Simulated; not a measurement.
**Ti3C2: a shear that moves c along a**

How does Ti3C2 answer a shear that moves c along a between +0 and +12 %? At each strain the cell is held and the atoms relax, within the symmetry that is left.

Computed with an electronic-structure code (DFT PBE, scalar-relativistic, plane waves, PAW, unless a step's input says otherwise).

2 further runs of the same task are left out: 2 set aside as unsound or not needed.

## 1. The starting structure

It takes space group P6_3/mmc (No. 194, hexagonal). Conventional cell: a = 3.072 Å, b = 3.072 Å, c = 15.153 Å, α = 90.00°, β = 90.00°, γ = 120.00°. Ti (site symmetry 3m) has 3 C at 2.07 Å as nearest neighbours. Around Ti (site symmetry -3m) lie 6 C at 2.20 Å. C (site symmetry 3m) is surrounded by 6 Ti at 2.07 to 2.20 Å.

Coordinates:

```
Ti C
1.0
     3.07244    0.00000    0.00000
    -1.53622    2.66081    0.00000
     0.00000    0.00000   15.15278
Ti C
6 4
Direct
  0.33333 0.66667 0.84444
  0.66667 0.33333 0.34444
  0.66667 0.33333 0.15556
  0.33333 0.66667 0.65556
  0.00000 0.00000 0.00000
  0.00000 0.00000 0.50000
  0.66667 0.33333 0.91437
  0.33333 0.66667 0.41437
  0.66667 0.33333 0.58563
  0.33333 0.66667 0.08563
```

It goes back to an entry of the Materials Project, which need not be the stable form.

This cell was relaxed beforehand with the same method: volume 12.39 Å³/atom, gap on the mesh none (metal).

## 2. The unstrained reference

input.yaml reads:

```yaml
crystal:
  lattice:
    - [3.0724398704, 0.0, 0.0]
    - [-1.5362199352, 2.6608109793, 0.0]
    - [0.0, 0.0, 15.1527791794]
  atoms:
    - { symbol: Ti, position: [0.3333333333, 0.6666666667, 0.8444374327] }
    - { symbol: Ti, position: [0.6666666667, 0.3333333333, 0.3444374327] }
    - { symbol: Ti, position: [0.6666666667, 0.3333333333, 0.1555625673] }
    - { symbol: Ti, position: [0.3333333333, 0.6666666667, 0.6555625673] }
    - { symbol: Ti, position: [0.0, 0.0, 0.0] }
    - { symbol: Ti, position: [0.0, 0.0, 0.5] }
    - { symbol: C, position: [0.6666666667, 0.3333333333, 0.9143740178] }
    - { symbol: C, position: [0.3333333333, 0.6666666667, 0.4143740178] }
    - { symbol: C, position: [0.6666666667, 0.3333333333, 0.5856259822] }
    - { symbol: C, position: [0.3333333333, 0.6666666667, 0.0856259822] }
basis:
  ecutwfc: 420
kpoints:
  mp_grid: { grid: [12, 12, 4] }
hamiltonian:
  xc: pbe
scf:
  occupations: { method: gaussian, width: 0.1 }
output:
  forces: true
  stress: true
  eigenvalues: true
```

The run is started by

```sh
$ dft run input.yaml --threads 2 --pin off --max-ram 5120MiB --backend cpu --events-out ev --progress --plain --runs-dir out
```

What it wrote (excerpt; [...] marks lines left out):

```text
Warning: RAYON_NUM_THREADS=2 ignored (pool sized by the plan → 2); use --threads N
[...]
Pseudopotentials: kind: paw
Pseudopotential: Ti, paw, valence charge 12, recommended cutoff 420 eV (normal), Ti.paw
Pseudopotential: C, paw, valence charge 4, recommended cutoff 420 eV (normal), C.paw
Functional definition: PBE
[...]
Crystal: 10 atoms, lattice volume = 123.877 Å³
Basis set: ecut = 420 eV, 2391 PW (Γ), exchange–correlation on 48×48×216 points (8 copies of the dense FFT grid, shifted against one another)
Bands: 54, of which v1, the nominal top of the filled ones, is band 44 counted from 1 (43 counted from 0)
Symmetry: 24 space group operations
Space group: P63/mmc (ITA 194), of the structure as read, at distance tolerance 5.0e-5 Å
k-points: 57 of 576
[...]
SCF iter   1: F=—  HF=-16008.826134 eV  |F-HF|=—  |Δ(HF+E_count)|=         —  Δρ=6.40e-3  dr2=3.41e-2  ethr=1.77e-3  ⟨swp⟩=4.9  Hψ=11881  notcnv=0
[...]
SCF iter   8: F=-16008.823951 eV  HF=-16008.823951 eV  |F-HF|=1.41e-8  |Δ(HF+E_count)|=   3.39e-8  Δρ=2.35e-6  dr2=1.95e-8  ethr=1.14e-10  ⟨swp⟩=9.2  Hψ=11258  notcnv=0
[...]
SCF converged after 8 iterations
Free energy (F): -16008.823951 eV
[...]
E sigma→0 (E₀):  -16008.817660 eV
Entropy (-TS):   -0.012581 eV (-1.258 meV/atom)
Fermi energy:    13.492027 eV
[...]
--- Forces (eV/Å), atoms counted from 1 ---
  atom   1  Ti     0.00000000    -0.00000000    -0.00113746
  atom   2  Ti     0.00000000     0.00000000    -0.00113746
  atom   3  Ti    -0.00000000     0.00000000     0.00113746
  atom   4  Ti     0.00000000    -0.00000000     0.00113746
  atom   5  Ti    -0.00000000    -0.00000000     0.00000000
  atom   6  Ti    -0.00000000    -0.00000000    -0.00000000
  atom   7  C     -0.00000000     0.00000000     0.00077078
  atom   8  C      0.00000000    -0.00000000     0.00077078
[...]
--- Stress (GPa, compression-positive) ---
        0.024167      -0.000000       0.000000
       -0.000000       0.024167       0.000000
        0.000000       0.000000       0.019801
  P = ⅓ Tr σ = 0.0227 GPa (0.227 kbar)
--- Band table (eV; the first three rows and the last of 57) ---
[...]
```

Wall time 21 s (2 threads of Intel Xeon at 2.50GHz (Skylake/Cascade Lake), shared host); peak memory 0.62 GiB.

This 10-atom setting of the relaxed crystal is the reference for all strained cells.

## 3. At +2.0 %

input.yaml, as its differences from that of step 2:

```diff
@@ -4,3 +4,3 @@
     - [-1.5362199352, 2.6608109793, 0.0]
-    - [0.0, 0.0, 15.1527791794]
+    - [0.3030555836, 0.0, 15.1527791794]
   atoms:
@@ -28 +28,5 @@
   eigenvalues: true
+relax:
+  adjacent_minimum: "off"
+  f_tol: 0.008
+  max_steps: 40
```

The run is started by

```sh
$ dft run input.yaml --threads 2 --pin off --max-ram 5120MiB --backend cpu --events-out ev --progress --plain --runs-dir out
```

What it wrote (excerpt; [...] marks lines left out):

```text
Warning: output.stress: scf.convergence.dr2_threshold = 6.4e-8 eV (the default of a walk held to its f_tol) is looser than the 1e-9 eV advised for a printed stress (1e-10 eV for each atom of the cell: 10). What an SCF threshold leaves in a stress goes as its square root, and in the free [...]
Warning: RAYON_NUM_THREADS=2 ignored (pool sized by the plan → 2); use --threads N
[...]
[... 4 set-up lines as earlier in the session ...]
[...]
Crystal: 10 atoms, lattice volume = 123.877 Å³
Basis set: ecut = 420 eV, 2413 PW (Γ), exchange–correlation on 48×48×216 points (8 copies of the dense FFT grid, shifted against one another)
Bands: 54, of which v1, the nominal top of the filled ones, is band 44 counted from 1 (43 counted from 0)
Symmetry: 4 space group operations
Space group: C2/c (ITA 15), of the structure as read, at distance tolerance 5.0e-5 Å
k-points: 164 of 576
[...]
        0.728671       0.000000      -0.139349
  P = ⅓ Tr σ = -0.0230 GPa (-0.230 kbar)
--- Band table (eV; the first three rows and the last of 164) ---
[...]
--- Relaxed structure (5 steps of the walk, 5 accepted, 0 SCFs on fresh bases) ---
  F+E_penalty+E_count = -16008.82965190 eV   max|allowed force component| = 1.941e-4 eV/Å
  atoms:
    - { symbol: Ti, position: [0.3518113610157775, 0.666658331596237, 0.8443797823458176] }
    - { symbol: Ti, position: [0.6851530294195407, 0.3333416684037632, 0.3443797823458175] }
    - { symbol: Ti, position: [0.6481886389842226, 0.3333416684037632, 0.15562021765418263] }
    - { symbol: Ti, position: [0.3148469705804594, 0.666658331596237, 0.6556202176541827] }
    - { symbol: Ti, position: [-4.528725239830416e-19, -2.037352861439887e-21, 1.699345136074922e-21] }
    - { symbol: Ti, position: [0.0, -2.0373528614401767e-21, 0.5000000000000001] }
    - { symbol: C, position: [0.6765288417353098, 0.33337152752549926, 0.9143484934994448] }
    - { symbol: C, position: [0.3431573142098105, 0.6666284724745009, 0.4143484934994447] }
    - { symbol: C, position: [0.6568426857901893, 0.33337152752549926, 0.5856515065005555] }
    - { symbol: C, position: [0.3234711582646902, 0.6666284724745009, 0.08565150650055538] }
```

It took 5.1 min on 2 threads of Intel Xeon at 2.50GHz (Skylake/Cascade Lake), shared host; peak memory 1 GiB.

Step by step:

```
step  E - E(step 1) (eV/cell)  largest force component (eV/Å)
   1                   0.0000                          0.2506
   2                  -0.0214                          0.1378
   3                  -0.0271                          0.0184
   4                  -0.0272                          0.0091
   5                  -0.0272                          0.0002
```

Step 1 is the start.

## 4. Changing settings: ecutrho_ratio 8, xc rpbe, ecutwfc left out

input.yaml reads:

```yaml
crystal:
  lattice:
    - [3.0724398704, 0.0, 0.0]
    - [-1.5362199352, 2.6608109793, 0.0]
    - [0.3030555836, 0.0, 15.1527791794]
  atoms:
    - { symbol: Ti, position: [0.351811361, 0.6666583316, 0.8443797823] }
    - { symbol: Ti, position: [0.6851530294, 0.3333416684, 0.3443797823] }
    - { symbol: Ti, position: [0.648188639, 0.3333416684, 0.1556202177] }
    - { symbol: Ti, position: [0.3148469706, 0.6666583316, 0.6556202177] }
    - { symbol: Ti, position: [0.0, 0.0, 0.0] }
    - { symbol: Ti, position: [0.0, 0.0, 0.5] }
    - { symbol: C, position: [0.6765288417, 0.3333715275, 0.9143484935] }
    - { symbol: C, position: [0.3431573142, 0.6666284725, 0.4143484935] }
    - { symbol: C, position: [0.6568426858, 0.3333715275, 0.5856515065] }
    - { symbol: C, position: [0.3234711583, 0.6666284725, 0.0856515065] }
basis:
  ecutrho_ratio: 8
kpoints:
  mp_grid: { grid: [12, 12, 4] }
hamiltonian:
  xc: rpbe
scf:
  occupations: { method: gaussian, width: 0.1 }
output:
  forces: true
  eigenvalues: true
  stress: true
```

The run is started by

```sh
$ dft run input.yaml --threads 2 --pin off --max-ram 5120MiB --backend cpu --events-out ev --progress --plain --runs-dir out
```

What it wrote (excerpt; [...] marks lines left out):

```text
Warning: RAYON_NUM_THREADS=2 ignored (pool sized by the plan → 2); use --threads N
[...]
[... 3 set-up lines as earlier in the session ...]
Functional definition: RPBE
[...]
Crystal: 10 atoms, lattice volume = 123.877 Å³
Basis set: ecut = 420 eV, 2413 PW (Γ), exchange–correlation on 60×60×288 points (8 copies of the dense FFT grid, shifted against one another)
Bands: 54, of which v1, the nominal top of the filled ones, is band 44 counted from 1 (43 counted from 0)
[... 2 set-up lines as earlier in the session ...]
k-points: 164 of 576
[...]
SCF iter   1: F=—  HF=-16039.920163 eV  |F-HF|=—  |Δ(HF+E_count)|=         —  Δρ=6.83e-3  dr2=3.77e-2  ethr=1.77e-3  ⟨swp⟩=4.8  Hψ=34255  notcnv=0
[...]
SCF converged after 8 iterations
Free energy (F): -16039.921433 eV
[...]
E sigma→0 (E₀):  -16039.914969 eV
Entropy (-TS):   -0.012928 eV (-1.293 meV/atom)
Fermi energy:    13.614758 eV
[...]
--- Forces (eV/Å), atoms counted from 1 ---
  atom   1  Ti     0.00215497    -0.00000680    -0.13714335
  atom   2  Ti     0.00215497     0.00000680    -0.13714335
  atom   3  Ti    -0.00215497     0.00000680     0.13714335
  atom   4  Ti    -0.00215497    -0.00000680     0.13714335
  atom   5  Ti     0.00000000     0.00000000     0.00000000
  atom   6  Ti     0.00000000     0.00000000     0.00000000
  atom   7  C     -0.00010079    -0.00001663     0.01615006
  atom   8  C     -0.00010079     0.00001663     0.01615006
[...]
--- Stress (GPa, compression-positive) ---
        3.810674       0.000000       0.753776
        0.000000       3.717903       0.000000
        0.753776       0.000000       3.589813
  P = ⅓ Tr σ = 3.7061 GPa (37.061 kbar)
--- Band table (eV; the first three rows and the last of 164) ---
[...]
```

Run time: 65 s. Hardware: 2 threads of Intel Xeon at 2.50GHz (Skylake/Cascade Lake), shared host; peak memory 1.1 GiB.

```
    run     ending   energy change  pressure (GPa)  gap (eV)  force (eV/Å)  cycles     time
 step 3  converged               -             0.0      0.00          0.00       -  5.1 min
variant  converged  not comparable             3.7      0.00          0.14       8     65 s
```

Total energies don't compare across a change of functional; the pressure goes from 0.0 to 3.7 GPa and the largest force goes from 0.00 to 0.14 eV/Å. The numerical grids changed too.

The cell is held at each strain. Atoms start from the nearest strain of the same sign that is done.

## 5. The cell strained by +4.0 %

input.yaml reads:

```yaml
crystal:
  lattice:
    - [3.0724398704, 0.0, 0.0]
    - [-1.5362199352, 2.6608109793, 0.0]
    - [0.6061111672, 0.0, 15.1527791794]
  atoms:
    - { symbol: Ti, position: [0.351811361, 0.6666583316, 0.8443797823] }
    - { symbol: Ti, position: [0.6851530294, 0.3333416684, 0.3443797823] }
    - { symbol: Ti, position: [0.648188639, 0.3333416684, 0.1556202177] }
    - { symbol: Ti, position: [0.3148469706, 0.6666583316, 0.6556202177] }
    - { symbol: Ti, position: [0.0, 0.0, 0.0] }
    - { symbol: Ti, position: [0.0, 0.0, 0.5] }
    - { symbol: C, position: [0.6765288417, 0.3333715275, 0.9143484935] }
    - { symbol: C, position: [0.3431573142, 0.6666284725, 0.4143484935] }
    - { symbol: C, position: [0.6568426858, 0.3333715275, 0.5856515065] }
    - { symbol: C, position: [0.3234711583, 0.6666284725, 0.0856515065] }
basis:
  ecutwfc: 420
kpoints:
  mp_grid: { grid: [12, 12, 4] }
hamiltonian:
  xc: pbe
scf:
  occupations: { method: gaussian, width: 0.1 }
output:
  forces: true
  stress: true
  eigenvalues: true
relax:
  adjacent_minimum: "off"
  f_tol: 0.008
  max_steps: 40
```

The run is started by

```sh
$ dft run input.yaml --threads 2 --pin off --max-ram 5120MiB --backend cpu --events-out ev --progress --plain --runs-dir out
```

What it wrote (excerpt; [...] marks lines left out):

```text
Warning: output.stress: scf.convergence.dr2_threshold = 6.4e-8 eV (the default of a walk held to its f_tol) is looser than the 1e-9 eV advised for a printed stress (1e-10 eV for each atom of the cell: 10). What an SCF threshold leaves in a stress goes as its square root, and in the free [...]
Warning: RAYON_NUM_THREADS=2 ignored (pool sized by the plan → 2); use --threads N
[...]
[... 4 set-up lines as earlier in the session ...]
[...]
Crystal: 10 atoms, lattice volume = 123.877 Å³
Basis set: ecut = 420 eV, 2415 PW (Γ), exchange–correlation on 48×48×216 points (8 copies of the dense FFT grid, shifted against one another)
Bands: 54, of which v1, the nominal top of the filled ones, is band 44 counted from 1 (43 counted from 0)
[... 2 set-up lines as earlier in the session ...]
k-points: 164 of 576
[...]
        1.362904       0.000000      -0.579106
  P = ⅓ Tr σ = -0.1459 GPa (-1.459 kbar)
--- Band table (eV; the first three rows and the last of 164) ---
[...]
--- Relaxed structure (5 steps of the walk, 5 accepted, 0 SCFs on fresh bases) ---
  F+E_penalty+E_count = -16008.84600366 eV   max|allowed force component| = 2.058e-4 eV/Å
  atoms:
    - { symbol: Ti, position: [0.3699512200173365, 0.6666525956153071, 0.8442215213550172] }
    - { symbol: Ti, position: [0.7032986244020295, 0.3333474043846929, 0.344221521355017] }
    - { symbol: Ti, position: [0.6300487799826635, 0.3333474043846929, 0.1557784786449831] }
    - { symbol: Ti, position: [0.2967013755979706, 0.6666525956153071, 0.6557784786449831] }
    - { symbol: Ti, position: [2.4175210078609686e-19, 4.011038445959923e-21, 1.0732706122578453e-21] }
    - { symbol: Ti, position: [0.0, 4.011038445959742e-21, 0.5000000000000001] }
    - { symbol: C, position: [0.6862670475851683, 0.3334790573746754, 0.9142749025060961] }
    - { symbol: C, position: [0.3527879902104927, 0.6665209426253246, 0.414274902506096] }
    - { symbol: C, position: [0.6472120097895073, 0.3334790573746754, 0.5857250974939041] }
    - { symbol: C, position: [0.31373295241483184, 0.6665209426253246, 0.08572509749390408] }
```

It took 5 min on 2 threads of Intel Xeon at 2.50GHz (Skylake/Cascade Lake), shared host; peak memory 1 GiB.

Relaxation path:

```
step  energy from step 1 (eV/cell)  largest force component (eV/Å)
   1                        0.0000                          0.2496
   2                       -0.0212                          0.1343
   3                       -0.0265                          0.0278
   4                       -0.0265                          0.0119
   5                       -0.0266                          0.0002
```

Step 1 is the start.

## 6. Changed: ecutwfc 40.4 Ry, accuracy high

input.yaml reads:

```yaml
crystal:
  lattice:
    - [3.0724398704, 0.0, 0.0]
    - [-1.5362199352, 2.6608109793, 0.0]
    - [0.6061111672, 0.0, 15.1527791794]
  atoms:
    - { symbol: Ti, position: [0.36995122, 0.6666525956, 0.8442215214] }
    - { symbol: Ti, position: [0.7032986244, 0.3333474044, 0.3442215214] }
    - { symbol: Ti, position: [0.63004878, 0.3333474044, 0.1557784786] }
    - { symbol: Ti, position: [0.2967013756, 0.6666525956, 0.6557784786] }
    - { symbol: Ti, position: [0.0, 0.0, 0.0] }
    - { symbol: Ti, position: [0.0, 0.0, 0.5] }
    - { symbol: C, position: [0.6862670476, 0.3334790574, 0.9142749025] }
    - { symbol: C, position: [0.3527879902, 0.6665209426, 0.4142749025] }
    - { symbol: C, position: [0.6472120098, 0.3334790574, 0.5857250975] }
    - { symbol: C, position: [0.3137329524, 0.6665209426, 0.0857250975] }
basis:
  ecutwfc: "40.4 Ry"
kpoints:
  mp_grid: { grid: [12, 12, 4] }
hamiltonian:
  xc: pbe
scf:
  occupations: { method: gaussian, width: 0.1 }
output:
  forces: true
  eigenvalues: true
  stress: true
accuracy: high
```

The run is started by

```sh
$ dft run input.yaml --threads 2 --pin off --max-ram 5120MiB --backend cpu --events-out ev --progress --plain --runs-dir out
```

What it wrote (excerpt; [...] marks lines left out):

```text
Warning: RAYON_NUM_THREADS=2 ignored (pool sized by the plan → 2); use --threads N
[...]
[... 4 set-up lines as earlier in the session ...]
[...]
Crystal: 10 atoms, lattice volume = 123.877 Å³
Basis set: ecut = 549.6700021689576 eV, 3605 PW (Γ), exchange–correlation on 54×54×270 points (8 copies of the dense FFT grid, shifted against one another)
Bands: 54, of which v1, the nominal top of the filled ones, is band 44 counted from 1 (43 counted from 0)
[... 2 set-up lines as earlier in the session ...]
k-points: 164 of 576
[...]
SCF iter   1: F=—  HF=-16008.866621 eV  |F-HF|=—  |Δ(HF+E_count)|=         —  Δρ=6.23e-3  dr2=3.04e-2  ethr=1.77e-3  ⟨swp⟩=4.9  Hψ=34391  notcnv=0
[...]
SCF converged after 11 iterations
Free energy (F): -16008.865007 eV
[...]
E sigma→0 (E₀):  -16008.857869 eV
Entropy (-TS):   -0.014275 eV (-1.427 meV/atom)
Fermi energy:    13.469514 eV
[...]
--- Forces (eV/Å), atoms counted from 1 ---
  atom   1  Ti    -0.00019682     0.00000609     0.00095992
  atom   2  Ti    -0.00019682    -0.00000609     0.00095992
  atom   3  Ti     0.00019682    -0.00000609    -0.00095992
  atom   4  Ti     0.00019682     0.00000609    -0.00095992
  atom   5  Ti     0.00000000     0.00000000     0.00000000
  atom   6  Ti    -0.00000000     0.00000000     0.00000000
  atom   7  C      0.00027685    -0.00001790     0.00080879
  atom   8  C      0.00027685     0.00001790     0.00080879
[...]
--- Stress (GPa, compression-positive) ---
        0.218325       0.000000       1.362916
        0.000000      -0.121228       0.000000
        1.362916       0.000000      -0.596764
  P = ⅓ Tr σ = -0.1666 GPa (-1.666 kbar)
--- Band table (eV; the first three rows and the last of 164) ---
[...]
```

Wall time 94 s (2 threads of Intel Xeon at 2.50GHz (Skylake/Cascade Lake), shared host); peak memory 1.3 GiB.

```
    run     ending  energy change  pressure (GPa)  gap (eV)  force (eV/Å)  cycles   time
 step 5  converged              0            -0.1      0.00          0.00       -  5 min
variant  converged  -1.9 meV/atom            -0.2      0.00          0.00      11   94 s
```

Changing the cutoff and accuracy level moves the energy by -1.9 meV/atom.

(Part 1 of 2 ends here.)
